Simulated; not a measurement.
**GeCl2 (triplet): one geometry, many settings at a displaced geometry (v2)**

Aim: run GeCl2 (triplet) at one geometry under a spread of methods and options, and see what each costs and gives.

Computed with an electronic-structure code, Gaussian basis. Level: the settings change from run to run.

29 further runs of the same task are left out: 2 for a known fault of the program, 13 that didn't finish, 14 set aside as unsound or not needed.

**1. The geometry**

The geometry is a PBE0/def2-TZVP stationary point (not a proven minimum) with its atoms shifted at random (size 0.100 Å). No spin-orbit coupling is included. The filled d shell of Ge may be among the frozen orbitals whatever the setting's name suggests; the logs give the count.

3 atoms, charge 0, spin multiplicity 3.

Atoms are counted from 1 here; the program's logs count them from 0.

Bond lengths: Cl1–Ge2 2.152 Å, Ge2–Cl3 2.177 Å. Angles: Cl1–Ge2–Cl3 117.5°.

**2. BCCD/cc-pVDZ**

The input, in.yaml:

```yaml
crystal:
  periodic: [false, false, false]
  atoms:
    - {symbol: Cl, position_ang: [0.105230, -0.553241, 1.844342]}
    - {symbol: Ge, position_ang: [-0.059644, 0.551772, 0.004884]}
    - {symbol: Cl, position_ang: [0.016976, -0.577291, -1.854348]}
basis:
  gaussian: {orbitals: cc-pVDZ}
magnetization: {spin_polarized: true, initial_magnetization: 2}
hamiltonian: {xc: {name: PBE}, pseudopotentials: {relativity: none}}
correlation: {method: bccd, electrons: outside_noble_gas}
scf: {omitted_lower_state_checks: [cluster_reference]}
```

Started as:

```bash
$ dft run in.yaml --threads 1 --pin off --events-out ev --progress --plain --max-ram 2393MiB
```

Standard output, cut to the lines that bear on the results:

```text
Functional definition: PBE
  name "PBE"
  cite "Perdew, Burke & Ernzerhof, Phys. Rev. Lett. 77, 3865 (1996) doi:10.1103/PhysRevLett.77.3865"
  parent pbe
[...]
717 factors; integrals over basis functions are off by at most 5.8e-4 eV
[...]
mean field -81543.88997107 eV, -2996.6826840030 hartree, gradient 3.1e-6 eV, S^2 2.002306; 4 other end points of the search recorded, 0 dependent functions left out
24 core orbitals not correlated: weight in the atoms' cores, before any rotation towards them, 0.998 or more for the frozen orbitals, at most 0.001 for the correlated occupied ones
reference -81479.50934705 eV, -2994.3167397091 hartree; 10, 8 occupied and 29, 31 virtual orbitals, 717 factors
second order -9.28565097 eV of doubles, -0.48207291 eV of singles
cycle   1  -9.99560455 eV  change   -2.4e-1 eV  update   8.6e-2
[...]
cycle  11  -10.23970984 eV  change   -1.2e-5 eV  update   1.5e-5
Total energy: -81489.74905689 eV, -2994.6930421049 hartree
Checks for a lower state left out: cluster_reference
```

It took 8 s on 1 thread of Arm Neoverse V2, shared host.

From the report: ⟨S²⟩ of the determinant 2.002 (pure triplet: 2.00); correlation -10.2397 eV; largest double amplitude 0.03.

**3. CCSD on UHF/def2-SVP**

The input, in.yaml:

```yaml
crystal:
  periodic: [false, false, false]
  atoms:
    - {symbol: Cl, position_ang: [0.105230, -0.553241, 1.844342]}
    - {symbol: Ge, position_ang: [-0.059644, 0.551772, 0.004884]}
    - {symbol: Cl, position_ang: [0.016976, -0.577291, -1.854348]}
basis:
  gaussian: {orbitals: def2-SVP}
magnetization: {spin_polarized: true, initial_magnetization: 2}
correlation: {method: ccsd, electrons: outside_noble_gas}
scf: {omitted_lower_state_checks: [cluster_reference]}
```

Launched as before.

Standard output, cut to the lines that bear on the results:

```text
Functional definition: HF
  name "HF"
  cite "Fock, Z. Phys. 61, 126 (1930) doi:10.1007/BF01340294"
  parent pbe
[...]
629 factors; integrals over basis functions are off by at most 4.9e-4 eV
[...]
mean field -81466.15575536 eV, -2993.8260042657 hartree, gradient 3.2e-6 eV, S^2 2.010380; 0 other end points of the search recorded, 0 dependent functions left out
24 core orbitals not correlated: weight in the atoms' cores, before any rotation towards them, 0.999 or more for the frozen orbitals, at most 0.001 for the correlated occupied ones
reference -81466.15575536 eV, -2993.8260042657 hartree; 10, 8 occupied and 34, 36 virtual orbitals, 629 factors
second order -8.65368471 eV of doubles, -0.00000000 eV of singles
cycle   1  -9.23918391 eV  change   -5.9e-1 eV  update   7.0e-2
[...]
cycle  11  -9.50202181 eV  change   -6.5e-6 eV  update   1.2e-5
Total energy: -81475.65777716 eV, -2994.1751971264 hartree
Checks for a lower state left out: cluster_reference
```

It took 1.7 s on 1 thread of Arm Neoverse V2, shared host.

From the report: ⟨S²⟩ of the determinant 2.010 (pure triplet: 2.00); correlation -9.5020 eV; T1 0.016; largest double amplitude 0.03.

**4. BCCD on ROHF/cc-pVDZ**

The input, in.yaml:

```yaml
crystal:
  periodic: [false, false, false]
  atoms:
    - {symbol: Cl, position_ang: [0.105230, -0.553241, 1.844342]}
    - {symbol: Ge, position_ang: [-0.059644, 0.551772, 0.004884]}
    - {symbol: Cl, position_ang: [0.016976, -0.577291, -1.854348]}
basis:
  gaussian: {orbitals: cc-pVDZ}
magnetization: {spin_polarized: false, initial_magnetization: 2}
correlation: {method: bccd, electrons: outside_noble_gas}
```

Launched as before.

Standard output, cut to the lines that bear on the results:

```text
Functional definition: HF
  name "HF"
  cite "Fock, Z. Phys. 61, 126 (1930) doi:10.1007/BF01340294"
  parent pbe
[...]
717 factors; integrals over basis functions are off by at most 5.8e-4 eV
[...]
mean field -81480.54657755 eV, -2994.3548572268 hartree, gradient 3.9e-6 eV, S^2 2.000000; 2 other end points of the search recorded, 0 dependent functions left out
determinant -81480.54657755 eV, -2994.3548572268 hartree, with singles and doubles -81490.15890147 eV, -2994.7081036154 hartree
determinant -81477.44571483 eV, -2994.2409026238 hartree, with singles and doubles -81487.12125673 eV, -2994.5964722302 hartree
determinant -81477.36348546 eV, -2994.2378807501 hartree, with singles and doubles -81487.36930429 eV, -2994.6055878100 hartree
24 core orbitals not correlated: weight in the atoms' cores, before any rotation towards them, 0.999 or more for the frozen orbitals, at most 0.001 for the correlated occupied ones
reference -81480.54657755 eV, -2994.3548572268 hartree; 10, 8 occupied and 29, 31 virtual orbitals, 717 factors
second order -8.74035074 eV of doubles, -0.04515863 eV of singles
cycle   1  -9.60391978 eV  change    8.4e-3 eV  update   1.1e-2
[...]
cycle   9  -9.60309153 eV  change    3.5e-6 eV  update   1.1e-5
Total energy: -81490.14966907 eV, -2994.7077643311 hartree
```

Wall time 5.5 s (1 thread of Arm Neoverse V2, shared host).

From the report: correlation -9.6031 eV; largest double amplitude 0.03.

**5. CCSD(T) on ROHF/6-31G***

in.yaml: that of step 4 with these lines changed.

```diff
@@ -7,4 +7,5 @@
 basis:
-  gaussian: {orbitals: cc-pVDZ}
+  gaussian: {orbitals: "6-31G*"}
 magnetization: {spin_polarized: false, initial_magnetization: 2}
-correlation: {method: bccd, electrons: outside_noble_gas}
+correlation: {method: ccsd_t, electrons: outside_noble_gas}
+scf: {omitted_lower_state_checks: [cluster_reference]}
```

Same command.

Standard output, cut to the lines that bear on the results:

```text
Functional definition: HF
  name "HF"
  cite "Fock, Z. Phys. 61, 126 (1930) doi:10.1007/BF01340294"
  parent pbe
[...]
638 factors; integrals over basis functions are off by at most 4.6e-4 eV
[...]
mean field -81472.40676718 eV, -2994.0557247130 hartree, gradient 7.1e-6 eV, S^2 2.000000; 0 other end points of the search recorded, 0 dependent functions left out
24 core orbitals not correlated: weight in the atoms' cores, before any rotation towards them, 0.999 or more for the frozen orbitals, at most 0.001 for the correlated occupied ones
reference -81472.40676718 eV, -2994.0557247130 hartree; 10, 8 occupied and 39, 41 virtual orbitals, 638 factors
second order -8.40067805 eV of doubles, -0.04401499 eV of singles
cycle   1  -9.03939251 eV  change   -5.9e-1 eV  update   7.4e-2
[...]
cycle  11  -9.31878398 eV  change   -8.0e-6 eV  update   1.4e-5
perturbative correction -0.26827053 eV, -0.0098587602 hartree
Total energy: -81481.99382169 eV, -2994.4080424681 hartree
Checks for a lower state left out: cluster_reference
```

Run time: 2.7 s. Hardware: 1 thread of Arm Neoverse V2, shared host.

From the report: correlation -9.5871 eV; T1 0.022; largest double amplitude 0.03.

**6. BCCD/cc-pVDZ**

The input, in.yaml:

```yaml
crystal:
  periodic: [false, false, false]
  atoms:
    - {symbol: Cl, position_ang: [0.105230, -0.553241, 1.844342]}
    - {symbol: Ge, position_ang: [-0.059644, 0.551772, 0.004884]}
    - {symbol: Cl, position_ang: [0.016976, -0.577291, -1.854348]}
basis:
  gaussian: {orbitals: cc-pVDZ}
magnetization: {spin_polarized: true, initial_magnetization: 2}
hamiltonian: {xc: {name: B3LYP}}
correlation: {method: bccd, electrons: outside_noble_gas}
output: {forces: true}
```

Same command.

Standard output, cut to the lines that bear on the results:

```text
Functional definition: B3LYP
  name "B3LYP"
  cite "Stephens, Devlin, Chabalowski & Frisch, J. Phys. Chem. 98, 11623 (1994) doi:10.1021/j100096a001"
  cite "Becke, Phys. Rev. A 38, 3098 (1988) doi:10.1103/PhysRevA.38.3098"
  cite "Lee, Yang & Parr, Phys. Rev. B 37, 785 (1988) doi:10.1103/PhysRevB.37.785"
  cite "Vosko, Wilk & Nusair, Can. J. Phys. 58, 1200 (1980) doi:10.1139/p80-159"
[...]
717 factors; integrals over basis functions are off by at most 5.8e-4 eV
[...]
mean field -81564.55936845 eV, -2997.4422703466 hartree, gradient 8.2e-6 eV, S^2 2.003332; 0 other end points of the search recorded, 0 dependent functions left out
24 core orbitals not correlated: weight in the atoms' cores, before any rotation towards them, 0.998 or more for the frozen orbitals, at most 0.001 for the correlated occupied ones
reference -81479.82326091 eV, -2994.3282758305 hartree; 10, 8 occupied and 29, 31 virtual orbitals, 717 factors
second order -9.17848773 eV of doubles, -0.35730871 eV of singles
cycle   1  -9.83580692 eV  change   -3.1e-1 eV  update   7.9e-2
[...]
cycle  15  -10.06760926 eV  change    8.4e-7 eV  update   9.9e-7
[...]
Total energy: -81489.89087016 eV, -2994.6982536466 hartree
Atom 0 at     0.105230    -0.553241     1.844342 Å, force     0.030606    -0.197826     0.373662 eV/Å
Atom 1 at    -0.059644     0.551772     0.004884 Å, force    -0.030083     0.205821    -0.317089 eV/Å
Atom 2 at     0.016976    -0.577291    -1.854348 Å, force    -0.000524    -0.007996    -0.056572 eV/Å
Dipole moment:    -0.031533     0.295646     0.019915 e Å
```

Run time: 13 s. Hardware: 1 thread of Arm Neoverse V2, shared host.

From the report: ⟨S²⟩ of the determinant 2.003 (pure triplet: 2.00); correlation -10.0676 eV; largest double amplitude 0.03.

**7. HF/cc-pVDZ**

The input, in.yaml:

```yaml
crystal:
  periodic: [false, false, false]
  atoms:
    - {symbol: Cl, position_ang: [0.105230, -0.553241, 1.844342]}
    - {symbol: Ge, position_ang: [-0.059644, 0.551772, 0.004884]}
    - {symbol: Cl, position_ang: [0.016976, -0.577291, -1.854348]}
basis:
  gaussian: {orbitals: cc-pVDZ}
magnetization: {spin_polarized: false, initial_magnetization: 2}
hamiltonian: {xc: hf}
accuracy: high
output: {forces: true, orbitals: {seedname: orbitals}}
```

The command is unchanged.

Standard output, cut to the lines that bear on the results:

```text
Functional definition: HF
  name "HF"
  cite "Fock, Z. Phys. 61, 126 (1930) doi:10.1007/BF01340294"
  parent pbe
[...]
1309 factors; integrals over basis functions are off by at most 4.4e-9 eV
[...]
mean field -81480.54689975 eV, -2994.3548690673 hartree, gradient 6.1e-8 eV, S^2 2.000000; 0 other end points of the search recorded, 0 dependent functions left out
[...]
reference -81480.54689975 eV, -2994.3548690673 hartree; 34, 32 occupied and 29, 31 virtual orbitals, 1309 factors
Total energy: -81480.54689975 eV, -2994.3548690673 hartree
Atom 0 at     0.105230    -0.553241     1.844342 Å, force     0.009181    -0.069161     0.068777 eV/Å
Atom 1 at    -0.059644     0.551772     0.004884 Å, force    -0.001715    -0.057274    -0.322343 eV/Å
Atom 2 at     0.016976    -0.577291    -1.854348 Å, force    -0.007466     0.126435     0.253565 eV/Å
Dipole moment:    -0.043835     0.410277     0.024559 e Å
```

Run time: 4 s. Hardware: 1 thread of Arm Neoverse V2, shared host.

**8. MP2 on ROHF/cc-pVDZ**

in.yaml: that of step 7 with these lines changed.

```diff
@@ -9,4 +9,3 @@
 magnetization: {spin_polarized: false, initial_magnetization: 2}
-hamiltonian: {xc: hf}
-accuracy: high
-output: {forces: true, orbitals: {seedname: orbitals}}
+correlation: {method: mp2, electrons: outside_noble_gas}
+output: {forces: true}
```

Launched as before.

Standard output, cut to the lines that bear on the results:

```text
Functional definition: HF
  name "HF"
  cite "Fock, Z. Phys. 61, 126 (1930) doi:10.1007/BF01340294"
  parent pbe
[...]
717 factors; integrals over basis functions are off by at most 5.8e-4 eV
[...]
mean field -81480.54657755 eV, -2994.3548572268 hartree, gradient 3.9e-6 eV, S^2 2.000000; 0 other end points of the search recorded, 0 dependent functions left out
[...]
24 core orbitals not correlated: weight in the atoms' cores, before any rotation towards them, 0.999 or more for the frozen orbitals, at most 0.001 for the correlated occupied ones
reference -81480.54657755 eV, -2994.3548572268 hartree; 10, 8 occupied and 29, 31 virtual orbitals, 717 factors
second order -8.74035074 eV of doubles, -0.04515863 eV of singles
[...]
Total energy: -81489.33208692 eV, -2994.6777187411 hartree
Atom 0 at     0.105230    -0.553241     1.844342 Å, force     0.019221    -0.120535     0.250969 eV/Å
Atom 1 at    -0.059644     0.551772     0.004884 Å, force    -0.013121     0.048482    -0.320368 eV/Å
Atom 2 at     0.016976    -0.577291    -1.854348 Å, force    -0.006099     0.072052     0.069399 eV/Å
Dipole moment:    -0.032758     0.307258     0.021246 e Å
```

It took 3.4 s on 1 thread of Arm Neoverse V2, shared host.

**9. BCCD(T) on ROHF/cc-pVDZ**

in.yaml: that of step 8 with these lines changed.

```diff
@@ -9,3 +9,3 @@
 magnetization: {spin_polarized: false, initial_magnetization: 2}
-correlation: {method: mp2, electrons: outside_noble_gas}
-output: {forces: true}
+correlation: {method: bccd_t, electrons: outside_noble_gas}
+scf: {omitted_lower_state_checks: [cluster_reference]}
```

Same command.

Standard output, cut to the lines that bear on the results:

```text
Functional definition: HF
  name "HF"
  cite "Fock, Z. Phys. 61, 126 (1930) doi:10.1007/BF01340294"
  parent pbe
[...]
717 factors; integrals over basis functions are off by at most 5.8e-4 eV
[...]
mean field -81480.54657755 eV, -2994.3548572268 hartree, gradient 3.9e-6 eV, S^2 2.000000; 0 other end points of the search recorded, 0 dependent functions left out
24 core orbitals not correlated: weight in the atoms' cores, before any rotation towards them, 0.999 or more for the frozen orbitals, at most 0.001 for the correlated occupied ones
reference -81480.54657755 eV, -2994.3548572268 hartree; 10, 8 occupied and 29, 31 virtual orbitals, 717 factors
second order -8.74035074 eV of doubles, -0.04515863 eV of singles
cycle   1  -9.37345951 eV  change   -5.9e-1 eV  update   7.2e-2
[...]
cycle  11  -9.60309552 eV  change   -4.1e-6 eV  update   1.7e-5
perturbative correction -0.25211004 eV, -0.0092648729 hartree
Total energy: -81490.40178310 eV, -2994.7170293507 hartree
Checks for a lower state left out: cluster_reference
```

Run time: 2.4 s. Hardware: 1 thread of Arm Neoverse V2, shared host.

From the report: correlation -9.8552 eV; largest double amplitude 0.03.

**10. CCSD(T) on ROHF/cc-pVDZ**

in.yaml: that of step 9 with these lines changed.

```diff
@@ -9,3 +9,3 @@
 magnetization: {spin_polarized: false, initial_magnetization: 2}
-correlation: {method: bccd_t, electrons: outside_noble_gas}
-scf: {omitted_lower_state_checks: [cluster_reference]}
+correlation: {method: ccsd_t, electrons: outside_noble_gas, diis_vectors: 4}
+accuracy: high
```

Launched as before.

Standard output, cut to the lines that bear on the results:

```text
Functional definition: HF
  name "HF"
  cite "Fock, Z. Phys. 61, 126 (1930) doi:10.1007/BF01340294"
  parent pbe
[...]
1309 factors; integrals over basis functions are off by at most 4.4e-9 eV
[...]
mean field -81480.54689975 eV, -2994.3548690673 hartree, gradient 6.1e-8 eV, S^2 2.000000; 2 other end points of the search recorded, 0 dependent functions left out
[...]
determinant -81480.54689975 eV, -2994.3548690673 hartree, with singles and doubles -81490.15925172 eV, -2994.7081164870 hartree
determinant -81477.44604342 eV, -2994.2409146994 hartree, with singles and doubles -81487.12162142 eV, -2994.5964856324 hartree
determinant -81477.36381994 eV, -2994.2378930421 hartree, with singles and doubles -81487.36967123 eV, -2994.6056012946 hartree
24 core orbitals not correlated: weight in the atoms' cores, before any rotation towards them, 0.999 or more for the frozen orbitals, at most 0.001 for the correlated occupied ones
reference -81480.54689975 eV, -2994.3548690673 hartree; 10, 8 occupied and 29, 31 virtual orbitals, 1309 factors
second order -8.74037825 eV of doubles, -0.04515871 eV of singles
cycle   1  -9.61301217 eV  change   -6.6e-4 eV  update   1.4e-3
[...]
cycle  21  -9.61371734 eV  change    1.1e-9 eV  update   1.5e-9
perturbative correction -0.24023770 eV, -0.0088285728 hartree
Total energy: -81490.40085479 eV, -2994.7169952361 hartree
```

It took 11 s on 1 thread of Arm Neoverse V2, shared host.

From the report: correlation -9.8540 eV; T1 0.021; largest double amplitude 0.03.

**11. All runs side by side**

Where basis and cores are those of an earlier UCCSDT(Q)/cc-pVDZ run (-81490.4614 eV), and the state is the same kind, the miss against it is given.

```tsv
level	correlated	functions	energy (eV)	from UCCSDT(Q) (meV)	time
BCCD/cc-pVDZ (on PBE orbitals)	outside noble gas	63	-81489.7491		8 s
CCSD on UHF/def2-SVP	outside noble gas	68	-81475.6578		1.7 s
BCCD on ROHF/cc-pVDZ	outside noble gas	63	-81490.1497	311.8	5.5 s
CCSD(T) on ROHF/6-31G*	outside noble gas	73	-81481.9938		2.7 s
BCCD/cc-pVDZ (on B3LYP orbitals)	outside noble gas	63	-81489.8909	570.6	13 s
HF/cc-pVDZ		63	-81480.5469	9914.5	4 s
MP2 on ROHF/cc-pVDZ	outside noble gas	63	-81489.3321	1129.3	3.4 s
BCCD(T) on ROHF/cc-pVDZ	outside noble gas	63	-81490.4018	59.7	2.4 s
CCSD(T) on ROHF/cc-pVDZ	outside noble gas	63	-81490.4009	60.6	11 s
```

**12. Results**

```
quantity                                   value
    runs                                       9
quickest             CCSD on UHF/def2-SVP, 1.7 s
 slowest  BCCD/cc-pVDZ (on B3LYP orbitals), 13 s
```

**Reading.** Total energies in different bases, with other cores or another treatment of relativity can't be set against each other. BCCD/cc-pVDZ (on B3LYP orbitals) took 8 times as long as CCSD on UHF/def2-SVP; the jobs differ in more than the method. Among the correlated runs with a miss given, it spans +60 to +1129 meV. Hartree-Fock, CASSCF and CASCI lack dynamic correlation by design. Cores frozen from Kohn-Sham orbitals shift the total energy.
